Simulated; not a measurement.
# C₃H₇Ga: a short trajectory

What does C₃H₇Ga do in its first 30 fs with a Langevin thermostat, with the temperature set to 1500 K?

The runs use an electronic-structure code, Gaussian basis; r2SCAN/6-31G*.

**1. Structure used throughout**

The structure was relaxed beforehand with PBE0-D4 in a triple-zeta def2 set.

SMILES `C=C[CH2][GaH2]`, 11 atoms, charge 0, spin multiplicity 1.

Atoms are counted from 1 here; the program's logs count them from 0.

Bond lengths: C1–C2 1.354 Å, C1–H5 1.082 Å, C1–H6 1.085 Å, C2–C3 1.464 Å, C2–H7 1.089 Å, C3–Ga4 2.025 Å, C3–H8 1.087 Å, C3–H9 1.084 Å, Ga4–H10 1.561 Å, Ga4–H11 1.561 Å. Angles: C2–C1–H5 120.9°, C2–C1–H6 121.6°, H5–C1–H6 117.3°, C1–C2–C3 125.1°, C1–C2–H7 117.2°, C3–C2–H7 116.4°, C2–C3–Ga4 80.5°, C2–C3–H8 115.6°, C2–C3–H9 115.2°, Ga4–C3–H8 108.7°, Ga4–C3–H9 119.9°, H8–C3–H9 113.2°, C3–Ga4–H10 119.7°, C3–Ga4–H11 113.9°, H10–Ga4–H11 126.4°.

**2. The run**

Contents of in.yaml:

```yaml
crystal:
  periodic: [false, false, false]
  atoms:
    - {symbol: C, position_ang: [-0.642713, 1.292495, -0.177310]}
    - {symbol: C, position_ang: [-0.898632, -0.030427, -0.045515]}
    - {symbol: C, position_ang: [-0.188457, -0.940462, 0.854755]}
    - {symbol: Ga, position_ang: [1.316604, -0.494937, -0.424857]}
    - {symbol: H, position_ang: [-1.110048, 1.873790, -0.961523]}
    - {symbol: H, position_ang: [-0.040573, 1.829978, 0.547984]}
    - {symbol: H, position_ang: [-1.532590, -0.492198, -0.800523]}
    - {symbol: H, position_ang: [0.055882, -0.536045, 1.834074]}
    - {symbol: H, position_ang: [-0.582098, -1.949584, 0.896358]}
    - {symbol: H, position_ang: [1.338740, -1.136905, -1.847838]}
    - {symbol: H, position_ang: [2.349185, 0.527295, 0.145097]}
basis:
  gaussian: {orbitals: "6-31G*"}
hamiltonian: {xc: {name: r2SCAN}}
md: {timestep: 1 fs, n_steps: 30, ensemble: nvt_langevin, temperature: 1500, initial_velocities: maxwell_boltzmann, friction: 0.01, seed: 142}
```

Run with:

```bash
dft run in.yaml --threads 4 --pin off --events-out ev --progress --plain --max-ram 10444MiB
```

What it wrote, cut to the lines that bear on the results:

```text
Functional definition: r2SCAN
  name "r2SCAN"
  cite "Furness, Kaplan, Ning, Perdew & Sun, J. Phys. Chem. Lett. 11, 8208 (2020) doi:10.1021/acs.jpclett.0c02405"
  cite "Furness, Kaplan, Ning, Perdew & Sun, J. Phys. Chem. Lett. 11, 9248 (2020) doi:10.1021/acs.jpclett.0c03077"
  parent r2scan
[...]
1201 factors; their error is unknown
[...]
mean field -55591.94334342 eV, -2042.9662362979 hartree, gradient 1.3e-5 eV, S^2 0.000000; 0 other end points of the search recorded, 0 dependent functions left out
[...]
reference -55591.94335801 eV, -2042.9662368342 hartree; 28, 28 occupied and 66, 66 virtual orbitals, 1201 factors
md step     0: t =     0.00 fs  T =  1363.6 K  F+E_penalty+E_count = -55591.94334342 eV  E_kin = 1.938900 eV  (29 SCF iters)
[...]
md step     7: t =     7.00 fs  T =   678.4 K  F+E_penalty+E_count = -55590.86028891 eV  E_kin = 0.964649 eV  (32 SCF iters)
[...]
md step    14: t =    14.00 fs  T =   750.9 K  F+E_penalty+E_count = -55590.92788242 eV  E_kin = 1.067679 eV  (31 SCF iters)
[...]
md step    21: t =    21.00 fs  T =   894.9 K  F+E_penalty+E_count = -55591.09907369 eV  E_kin = 1.272363 eV  (30 SCF iters)
[...]
md step    28: t =    28.00 fs  T =   663.7 K  F+E_penalty+E_count = -55590.55664740 eV  E_kin = 0.943692 eV  (32 SCF iters)
[...]
md step    29: t =    29.00 fs  T =   657.3 K  F+E_penalty+E_count = -55590.50887445 eV  E_kin = 0.934538 eV  (33 SCF iters)
[...]
md step    30: t =    30.00 fs  T =   710.1 K  F+E_penalty+E_count = -55590.56871252 eV  E_kin = 1.009635 eV  (51 SCF iters)
Total energy: -55590.56872710 eV, -2042.9157200801 hartree
Atom 0 at    -0.579307     1.083817    -0.012688 Å, force     0.718002    -1.289579    -0.777401 eV/Å
Atom 1 at    -0.798347    -0.314585    -0.038959 Å, force    -4.220953     3.561155    -3.304946 eV/Å
Atom 2 at    -0.283448    -1.252952     0.728085 Å, force     3.055894    -2.814755     3.599538 eV/Å
Atom 3 at     1.364730    -0.314709    -0.494225 Å, force    -1.466001    -1.882373    -1.427275 eV/Å
Atom 4 at    -1.034106     1.540997    -0.857515 Å, force    -0.354976     1.077732    -0.405066 eV/Å
Atom 5 at     0.154092     1.662134     0.587543 Å, force    -0.857254    -0.582808     0.003177 eV/Å
Atom 6 at    -1.575022    -0.703219    -0.807012 Å, force     1.454225     1.020042     0.639640 eV/Å
Atom 7 at    -0.009080    -0.871895     1.692198 Å, force     0.400523    -0.181191     0.949411 eV/Å
Atom 8 at    -0.599416    -2.291713     0.724259 Å, force     0.167841     0.012958    -0.312152 eV/Å
Atom 9 at     1.117469    -1.335876    -1.781606 Å, force     0.616075     1.004471     0.578737 eV/Å
Atom 10 at     2.236184     0.858000    -0.113809 Å, force     0.486624     0.074348     0.456337 eV/Å
Dipole moment:    -0.091208     0.055369     0.117474 e Å
```

It took 19 s on 4 threads of AMD EPYC 9R45, shared host.

**3. The trajectory**

Every 2 steps, with energies from the start:

| time (fs) | T (K) | potential (meV) | C2–C3 (Å) |
| --- | --- | --- | --- |
| 0.0 | 1364 | 0.0 | 1.464 |
| 2.0 | 1282 | 183.3 | 1.481 |
| 4.0 | 971 | 625.6 | 1.497 |
| 6.0 | 806 | 1002.0 | 1.518 |
| 8.0 | 720 | 1117.7 | 1.542 |
| 10.0 | 703 | 1114.3 | 1.563 |
| 12.0 | 687 | 1126.2 | 1.569 |
| 14.0 | 751 | 1015.5 | 1.561 |
| 16.0 | 800 | 897.2 | 1.549 |
| 18.0 | 899 | 890.4 | 1.524 |
| 20.0 | 979 | 857.6 | 1.488 |
| 22.0 | 922 | 850.6 | 1.451 |
| 24.0 | 873 | 1055.5 | 1.409 |
| 26.0 | 803 | 1169.6 | 1.363 |
| 28.0 | 664 | 1386.7 | 1.328 |
| 30.0 | 710 | 1374.6 | 1.317 |

Positions (Å) and forces (eV/Å) at 30.0 fs:

```xyz
11

C    -0.579    1.084   -0.013    0.718   -1.290   -0.777
C    -0.798   -0.315   -0.039   -4.221    3.561   -3.305
C    -0.283   -1.253    0.728    3.056   -2.815    3.600
Ga    1.365   -0.315   -0.494   -1.466   -1.882   -1.427
H    -1.034    1.541   -0.858   -0.355    1.078   -0.405
H     0.154    1.662    0.588   -0.857   -0.583    0.003
H    -1.575   -0.703   -0.807    1.454    1.020    0.640
H    -0.009   -0.872    1.692    0.401   -0.181    0.949
H    -0.599   -2.292    0.724    0.168    0.013   -0.312
H     1.117   -1.336   -1.782    0.616    1.004    0.579
H     2.236    0.858   -0.114    0.487    0.074    0.456
```

**4. What came out**

```
                         quantity                          value
                           length             30 steps of 1.0 fs
temperature, first and last frame                    1364, 710 K
         temperature, second half  mean 831 K, from 657 to 979 K
           swing of the potential                       1434 meV
                   range of C2–C3               1.317 to 1.569 Å
```

In words: From 1364 K at the start the temperature swings between 657 and 1364 K: with 11 atoms it has no steady value yet; energy flows between kinetic and potential parts, and any thermostat adds or takes heat. C2–C3 swings most, by 0.25 Å; no bond breaks. A run of 30 fs gives no averages.
